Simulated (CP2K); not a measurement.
# Sn3Se (Pm-3m) in CP2K: notebook

One crystal, Sn3Se, is run at these levels: LDA; tasks: single point, equation of state.

Everything below comes from runs of CP2K 2026.2. Logs are shortened: lines on timing, memory, paths and dates and some standing lists are left out, and cuts for length are marked.

## (1) Starting point

The structure is cubic, space group Pm-3m (No. 221). The conventional cell has a = 4.742 Å, b = 4.742 Å, c = 4.742 Å, α = 90.00°, β = 90.00°, γ = 90.00°. Sn (site symmetry 4/mmm) is surrounded by 8 Sn at 3.35 Å and 4 Se at 3.35 Å. Se (site symmetry m-3m) has 12 Sn at 3.35 Å as nearest neighbours.

The cell comes from a database or a generator and needn't be the stable form of this composition.

## (2) Single point, LDA, 26.66 Å³/atom

sn3se_eos.inp reads:

```
&GLOBAL
  PROJECT sn3se_eos
  RUN_TYPE ENERGY_FORCE
  PRINT_LEVEL LOW
&END GLOBAL
&FORCE_EVAL
  METHOD QS
  STRESS_TENSOR ANALYTICAL
  &DFT
    BASIS_SET_FILE_NAME BASIS_MOLOPT_UZH
    POTENTIAL_FILE_NAME GTH_POTENTIALS
    &MGRID
      CUTOFF 450
      REL_CUTOFF 60
      NGRIDS 4
    &END MGRID
    &QS
      METHOD GPW
      EPS_DEFAULT 1.0E-9
    &END QS
    &KPOINTS
      SCHEME MONKHORST-PACK 6 6 6
      GAMMA_CENTERED T
      SYMMETRY T
      SYMMETRY_BACKEND SPGLIB
    &END KPOINTS
    &SCF
      SCF_GUESS ATOMIC
      EPS_SCF 1.0E-6
      MAX_SCF 100
      ADDED_MOS 14
      CHOLESKY OFF
      EPS_EIGVAL 1.0E-7
      &DIAGONALIZATION ON
        ALGORITHM STANDARD
      &END DIAGONALIZATION
      &MIXING ON
        METHOD BROYDEN_MIXING
        ALPHA 0.4
        BETA 1.5
        NBUFFER 8
      &END MIXING
      &SMEAR ON
        METHOD FERMI_DIRAC
        ELECTRONIC_TEMPERATURE [K] 580.226
      &END SMEAR
    &END SCF
    &XC
      &XC_FUNCTIONAL
        &LDA_X
        &END LDA_X
        &LDA_C_PW
        &END LDA_C_PW
      &END XC_FUNCTIONAL
    &END XC
    &PRINT
      &KPOINTS ON
      &END KPOINTS
      &MULLIKEN ON
      &END MULLIKEN
      &MO ON
        ENERGIES T
        OCCUPATION_NUMBERS T
        &EACH
          QS_SCF 0
        &END EACH
        ADD_LAST NUMERIC
      &END MO
    &END PRINT
  &END DFT
  &SUBSYS
    &CELL
      A 4.7418790000 0.0000000000 0.0000000000
      B 0.0000000000 4.7418790000 0.0000000000
      C 0.0000000000 0.0000000000 4.7418790000
      PERIODIC XYZ
    &END CELL
    &COORD
      SCALED
      Sn  0.5000000000 0.5000000000 0.0000000000
      Sn  0.5000000000 0.0000000000 0.5000000000
      Sn  0.0000000000 0.5000000000 0.5000000000
      Se  0.0000000000 0.0000000000 0.0000000000
    &END COORD
    &KIND Sn
      BASIS_SET TZVP-MOLOPT-PBE-GTH-q4
      POTENTIAL GTH-PADE-q4
    &END KIND
    &KIND Se
      BASIS_SET TZVP-MOLOPT-PBE-GTH-q6
      POTENTIAL GTH-PADE-q6
    &END KIND
    &PRINT
      &ATOMIC_COORDINATES ON
      &END ATOMIC_COORDINATES
      &CELL ON
      &END CELL
    &END PRINT
  &END SUBSYS
  &PRINT
    &FORCES ON
    &END FORCES
    &STRESS_TENSOR ON
    &END STRESS_TENSOR
  &END PRINT
&END FORCE_EVAL
```

Potentials or basis: GTH_POTENTIALS Sn GTH-PADE-q4, Se GTH-PADE-q6; TZVP-MOLOPT-PBE-GTH basis.

Started as:

```console
$ OMP_NUM_THREADS=1 mpirun -n 3 cp2k.psmp -i sn3se_eos.inp -o sn3se_eos.out
```

sn3se_eos.out:

```text

 CP2K| version string:                                       CP2K version 2026.2
 CP2K| Input file name                                             sn3se_eos.inp

 GLOBAL| Force Environment number                                              1
 GLOBAL| Basis set file name                                    BASIS_MOLOPT_UZH
 GLOBAL| Potential file name                                      GTH_POTENTIALS
 GLOBAL| MM Potential file name                                     MM_POTENTIAL
 GLOBAL| Coordinate file name                                      __STD_INPUT__
 GLOBAL| Method name                                                        CP2K
 GLOBAL| Project name                                                  sn3se_eos
 GLOBAL| Run type                                                   ENERGY_FORCE
 GLOBAL| FFT library                                                       FFTW3
[... 6 lines left out ...]
 GLOBAL| Total number of message passing processes                             3
 GLOBAL| Number of threads for this process                                    1
 GLOBAL| CPU model name                                                  UNKNOWN

 CELL| Volume [angstrom^3]:                                           106.623124
 CELL| Vector a [angstrom]:       4.742     0.000     0.000   |a| =     4.741879
 CELL| Vector b [angstrom]:       0.000     4.742     0.000   |b| =     4.741879
 CELL| Vector c [angstrom]:       0.000     0.000     4.742   |c| =     4.741879
 CELL| Angle (b,c), alpha [degree]:                                    90.000000
 CELL| Angle (a,c), beta  [degree]:                                    90.000000
 CELL| Angle (a,b), gamma [degree]:                                    90.000000
 CELL| Numerically orthorhombic:                                             YES
 CELL| Periodicity                                                           XYZ

 CELL_REF| Volume [angstrom^3]:                                       106.623124
 CELL_REF| Vector a [angstrom     4.742     0.000     0.000   |a| =     4.741879
 CELL_REF| Vector b [angstrom     0.000     4.742     0.000   |b| =     4.741879
 CELL_REF| Vector c [angstrom     0.000     0.000     4.742   |c| =     4.741879
 CELL_REF| Angle (b,c), alpha [degree]:                                90.000000
 CELL_REF| Angle (a,c), beta  [degree]:                                90.000000
[... 13 lines left out ...]

  Total number of            - Atomic kinds:                                   2
                             - Atoms:                                          4
                             - Shell sets:                                     4
                             - Shells:                                        28
                             - Primitive Cartesian functions:                 16
                             - Cartesian basis functions:                     72
                             - Spherical basis functions:                     68

  Maximum angular momentum of- Orbital basis functions:                        2
                             - Local part of the GTH pseudopotential:          0
                             - Non-local part of the GTH pseudopotential:      4

 MODULE QUICKSTEP: ATOMIC COORDINATES IN ANGSTROM

[... 84 lines left out ...]
     7 Broy./Diag. 0.40E+00    1.0     0.00123211       -20.1694912416  5.51E-03
     8 Broy./Diag. 0.40E+00    1.1     0.00031675       -20.1718850762 -2.39E-03
     9 Broy./Diag. 0.40E+00    1.1     0.00006899       -20.1717938372  9.12E-05
    10 Broy./Diag. 0.40E+00    1.0     0.00015196       -20.1722231012 -4.29E-04
    11 Broy./Diag. 0.40E+00    1.0     0.00000763       -20.1721256475  9.75E-05
    12 Broy./Diag. 0.40E+00    1.1     0.00000484       -20.1721365758 -1.09E-05
    13 Broy./Diag. 0.40E+00    1.0     0.00000118       -20.1721412751 -4.70E-06
    14 Broy./Diag. 0.40E+00    1.0     0.00000030       -20.1721442794 -3.00E-06

  *** SCF run converged in    14 steps ***

  Electronic density on regular grids:        -17.9999999993        0.0000000007
  Core density on regular grids:               17.9999999356       -0.0000000644
  Total charge density on r-space grids:       -0.0000000638
  Total charge density g-space grids:          -0.0000000638

  Overlap energy of the core charge distribution:               0.00000000000401
  Self energy of the core charge distribution:                -42.29364792565096
  Core Hamiltonian energy:                                      8.89821387282313
  Hartree energy:                                              18.30476838909698
  Exchange-correlation energy:                                 -5.08075080880734
  Electronic entropic energy:                                  -0.00072780716914
  Fermi energy:                                                 0.17776994547168

  Total energy:                                               -20.17214427942850
  Total energy (extrapolated to T->0):                        -20.17178037584393

 MO| EIGENVALUES AND OCCUPATION NUMBERS FOR K POINT 1
 MO|
 MO|  Index      Eigenvalue [a.u.]        Eigenvalue [eV]             Occupation
 MO|      1              -0.298927              -8.134211               2.000000
 MO|      2              -0.135221              -3.679558               2.000000
 MO|      3              -0.079320              -2.158419               2.000000
 MO|      4              -0.079320              -2.158418               2.000000
 MO|      5               0.023121               0.629158               2.000000
 MO|      6               0.023121               0.629158               2.000000
[... 392 lines left out ...]
 MO|     22               0.473574              12.886594               0.000000
 MO|     23               0.623753              16.973187               0.000000
 MO| Sum:                                                              19.973766
 MO| E(Fermi):            0.177770 a.u.          4.837366 eV

 [... the levels of further k-points ...]

 !-----------------------------------------------------------------------------!
                     Mulliken Population Analysis

 #  Atom  Element  Kind  Atomic population                           Net charge
       1     Sn       1          3.941862                              0.058138
       2     Sn       1          3.941862                              0.058138
       3     Sn       1          3.941862                              0.058138
       4     Se       2          6.174414                             -0.174414
 # Total charge                             18.000000                  0.000000

 !-----------------------------------------------------------------------------!

 ENERGY| Total FORCE_EVAL ( QS ) energy [hartree]            -20.172145092237830

 FORCES| Atomic forces [hartree/bohr]
 FORCES|   Atom     x               y               z               |f|
 FORCES|      1 -7.08834840E-11 -7.03373682E-11 -3.52696524E-11   1.05904495E-10
 FORCES|      2 -7.12662756E-11 -3.69566513E-11 -7.16625988E-11   1.07611357E-10
 FORCES|      3 -3.61687024E-11 -7.00684587E-11 -7.15630393E-11   1.06484893E-10
 FORCES|      4  1.22111743E-10  1.21153239E-10  1.22290500E-10   2.11055328E-10
 FORCES| Sum    -5.62067192E-11 -5.62092388E-11 -5.62047903E-11
 FORCES| Total atomic force                                       9.73532345E-11

 STRESS| Analytical stress tensor [bar]
 STRESS|                        x                   y                   z
 STRESS|      x       -3.39047472908E+04  -2.73803587324E-05  -2.72921580404E-05
 STRESS|      y       -2.73803587324E-05  -3.39050278285E+04  -2.78757678854E-05
 STRESS|      z       -2.72921580404E-05  -2.78757678854E-05  -3.39047410012E+04
 STRESS| 1/3 Trace                                            -3.39048387068E+04
 STRESS| Determinant                                          -3.89749034511E+13

 STRESS| Eigenvectors and eigenvalues of the analytical stress tensor [bar]
 STRESS|                        1                   2                   3
 STRESS| Eigenvalues  -3.39050278285E+04  -3.39047472909E+04  -3.39047410011E+04
 STRESS|      x           0.000097177868      0.999990582838     -0.004338754543
 STRESS|      y           0.999999990555     -0.000097598654     -0.000096771489
 STRESS|      z           0.000097194034      0.004338745098      0.999990582878
```

Wall time 18 s (3 MPI ranks of Arm Neoverse N1, shared host).

What came out:

| Item | Value |
| --- | --- |
| Free energy | -548.9120 eV |
| Pressure | -3.4 GPa |
| Band gap on the k mesh | none (metal or under the smearing width) |
| Mulliken charges | Sn +0.06; Se -0.17 e |

Caveat: Mulliken charges move with the basis; the basis of atomic orbitals isn't converged, which shifts pressures, moduli and gaps.

## (3) Single point, LDA, 26.12 Å³/atom (volume scaled by 0.98)

Edit sn3se_eos.inp of step 2 so:

```diff
@@ -11,2 +11,3 @@
     POTENTIAL_FILE_NAME GTH_POTENTIALS
+    WFN_RESTART_FILE_NAME previous-RESTART.kp
     &MGRID
@@ -27,3 +28,3 @@
     &SCF
-      SCF_GUESS ATOMIC
+      SCF_GUESS RESTART
       EPS_SCF 1.0E-6
@@ -72,5 +73,5 @@
     &CELL
-      A 4.7418790000 0.0000000000 0.0000000000
-      B 0.0000000000 4.7418790000 0.0000000000
-      C 0.0000000000 0.0000000000 4.7418790000
+      A 4.7100533498 0.0000000000 0.0000000000
+      B 0.0000000000 4.7100533498 0.0000000000
+      C 0.0000000000 0.0000000000 4.7100533498
       PERIODIC XYZ
```

Potentials or basis: GTH_POTENTIALS Sn GTH-PADE-q4, Se GTH-PADE-q6; TZVP-MOLOPT-PBE-GTH basis.

Started as:

```console
$ OMP_NUM_THREADS=1 mpirun -n 3 cp2k.psmp -i sn3se_eos.inp -o sn3se_eos.out
```

It took 14 s on 3 MPI ranks of Arm Neoverse N1, shared host.

Results (log left out):

| Quantity | Value |
| --- | --- |
| Free energy | -548.9515 eV |
| Pressure | -2.5 GPa |
| Band gap on the k mesh | none (metal or under the smearing width) |
| Mulliken charges | Sn +0.05; Se -0.15 e |

Caveat: Mulliken charges move with the basis; the basis of atomic orbitals isn't converged, which shifts pressures, moduli and gaps.

## (4) Single point, LDA, 27.19 Å³/atom (volume scaled by 1.02)

Edit sn3se_eos.inp of step 3 so:

```diff
@@ -73,5 +73,5 @@
     &CELL
-      A 4.7100533498 0.0000000000 0.0000000000
-      B 0.0000000000 4.7100533498 0.0000000000
-      C 0.0000000000 0.0000000000 4.7100533498
+      A 4.7732830874 0.0000000000 0.0000000000
+      B 0.0000000000 4.7732830874 0.0000000000
+      C 0.0000000000 0.0000000000 4.7732830874
       PERIODIC XYZ
```

Started as:

```console
$ OMP_NUM_THREADS=1 mpirun -n 3 cp2k.psmp -i sn3se_eos.inp -o sn3se_eos.out
```

It took 27 s on 3 MPI ranks of Arm Neoverse N1, shared host.

It converged, with:

```
Free energy            : -548.8615 eV
Pressure               : -4.2 GPa
Band gap on the k mesh : none (metal or under the smearing width)
Mulliken charges       : Sn +0.06; Se -0.19 e
```

Caveat: Mulliken charges move with the basis; the basis of atomic orbitals isn't converged, which shifts pressures, moduli and gaps.

## (5) Single point, LDA, 25.59 Å³/atom (volume scaled by 0.96)

Edit sn3se_eos.inp of step 4 so:

```diff
@@ -73,5 +73,5 @@
     &CELL
-      A 4.7732830874 0.0000000000 0.0000000000
-      B 0.0000000000 4.7732830874 0.0000000000
-      C 0.0000000000 0.0000000000 4.7732830874
+      A 4.6777916979 0.0000000000 0.0000000000
+      B 0.0000000000 4.6777916979 0.0000000000
+      C 0.0000000000 0.0000000000 4.6777916979
       PERIODIC XYZ
```

Started as:

```console
$ OMP_NUM_THREADS=1 mpirun -n 3 cp2k.psmp -i sn3se_eos.inp -o sn3se_eos.out
```

It took 26 s on 3 MPI ranks of Arm Neoverse N1, shared host.

The run converged. Its results:

| Property | Result |
| --- | --- |
| Free energy | -548.9788 eV |
| Pressure | -1.6 GPa |
| Band gap on the k mesh | none (metal or under the smearing width) |
| Mulliken charges | Sn +0.04; Se -0.13 e |

Caveat: Mulliken charges move with the basis; the basis of atomic orbitals isn't converged, which shifts pressures, moduli and gaps.

## (6) Single point, LDA, 27.72 Å³/atom (volume scaled by 1.04)

Edit sn3se_eos.inp of step 5 so:

```diff
@@ -73,5 +73,5 @@
     &CELL
-      A 4.6777916979 0.0000000000 0.0000000000
-      B 0.0000000000 4.6777916979 0.0000000000
-      C 0.0000000000 0.0000000000 4.6777916979
+      A 4.8042793006 0.0000000000 0.0000000000
+      B 0.0000000000 4.8042793006 0.0000000000
+      C 0.0000000000 0.0000000000 4.8042793006
       PERIODIC XYZ
```

Potentials or basis: GTH_POTENTIALS Sn GTH-PADE-q4, Se GTH-PADE-q6; TZVP-MOLOPT-PBE-GTH basis.

Started as:

```console
$ OMP_NUM_THREADS=1 mpirun -n 3 cp2k.psmp -i sn3se_eos.inp -o sn3se_eos.out
```

Wall time 14 s (3 MPI ranks of Arm Neoverse N1, shared host).

It converged, with:

- Free energy: -548.8015 eV
- Pressure: -4.8 GPa
- Band gap on the k mesh: none (metal or under the smearing width)
- Mulliken charges: Sn +0.07; Se -0.21 e

Caveat: Mulliken charges move with the basis; the basis of atomic orbitals isn't converged, which shifts pressures, moduli and gaps.

## (7) Single point, LDA, 25.06 Å³/atom (volume scaled by 0.94)

Edit sn3se_eos.inp of step 6 so:

```diff
@@ -73,5 +73,5 @@
     &CELL
-      A 4.8042793006 0.0000000000 0.0000000000
-      B 0.0000000000 4.8042793006 0.0000000000
-      C 0.0000000000 0.0000000000 4.8042793006
+      A 4.6450787976 0.0000000000 0.0000000000
+      B 0.0000000000 4.6450787976 0.0000000000
+      C 0.0000000000 0.0000000000 4.6450787976
       PERIODIC XYZ
```

Started as:

```console
$ OMP_NUM_THREADS=1 mpirun -n 3 cp2k.psmp -i sn3se_eos.inp -o sn3se_eos.out
```

Wall time 28 s (3 MPI ranks of Arm Neoverse N1, shared host).

Results (log left out):

* Free energy: -548.9928 eV
* Pressure: -0.5 GPa
* Band gap on the k mesh: none (metal or under the smearing width)
* Mulliken charges: Sn +0.04; Se -0.11 e

Caveat: Mulliken charges move with the basis; the basis of atomic orbitals isn't converged, which shifts pressures, moduli and gaps.

## (8) Single point, LDA, 28.26 Å³/atom (volume scaled by 1.06)

Edit sn3se_eos.inp of step 7 so:

```diff
@@ -73,5 +73,5 @@
     &CELL
-      A 4.6450787976 0.0000000000 0.0000000000
-      B 0.0000000000 4.6450787976 0.0000000000
-      C 0.0000000000 0.0000000000 4.6450787976
+      A 4.8348806308 0.0000000000 0.0000000000
+      B 0.0000000000 4.8348806308 0.0000000000
+      C 0.0000000000 0.0000000000 4.8348806308
       PERIODIC XYZ
```

Started as:

```console
$ OMP_NUM_THREADS=1 mpirun -n 3 cp2k.psmp -i sn3se_eos.inp -o sn3se_eos.out
```

Run time: 15 s. Hardware: 3 MPI ranks of Arm Neoverse N1, shared host.

It converged, with:

| Property | Result |
| --- | --- |
| Free energy | -548.7328 eV |
| Pressure | -5.5 GPa |
| Band gap on the k mesh | none (metal or under the smearing width) |
| Mulliken charges | Sn +0.08; Se -0.23 e |

Caveat: Mulliken charges move with the basis; the basis of atomic orbitals isn't converged, which shifts pressures, moduli and gaps.

## (9) Equation of state, LDA

Potentials or basis: GTH_POTENTIALS Sn GTH-PADE-q4, Se GTH-PADE-q6; TZVP-MOLOPT-PBE-GTH basis.

This step only gathers the single runs of the series.

Results:

- Equilibrium volume: 24.83 Å³/atom (rough: see the caveat)
- Bulk modulus: 56 GPa (rough)

Energy against volume, from the lowest point:
```
volume (Å³/atom)  energy (meV/atom)
          25.056               0.00
          25.590               3.48
          26.123              10.32
          26.656              20.20
          27.189              32.82
          27.722              47.82
          28.255              64.98
```

Caveat: the minimum lies near or beyond the end of the volumes run; the basis of atomic orbitals isn't converged, which shifts pressures, moduli and gaps.
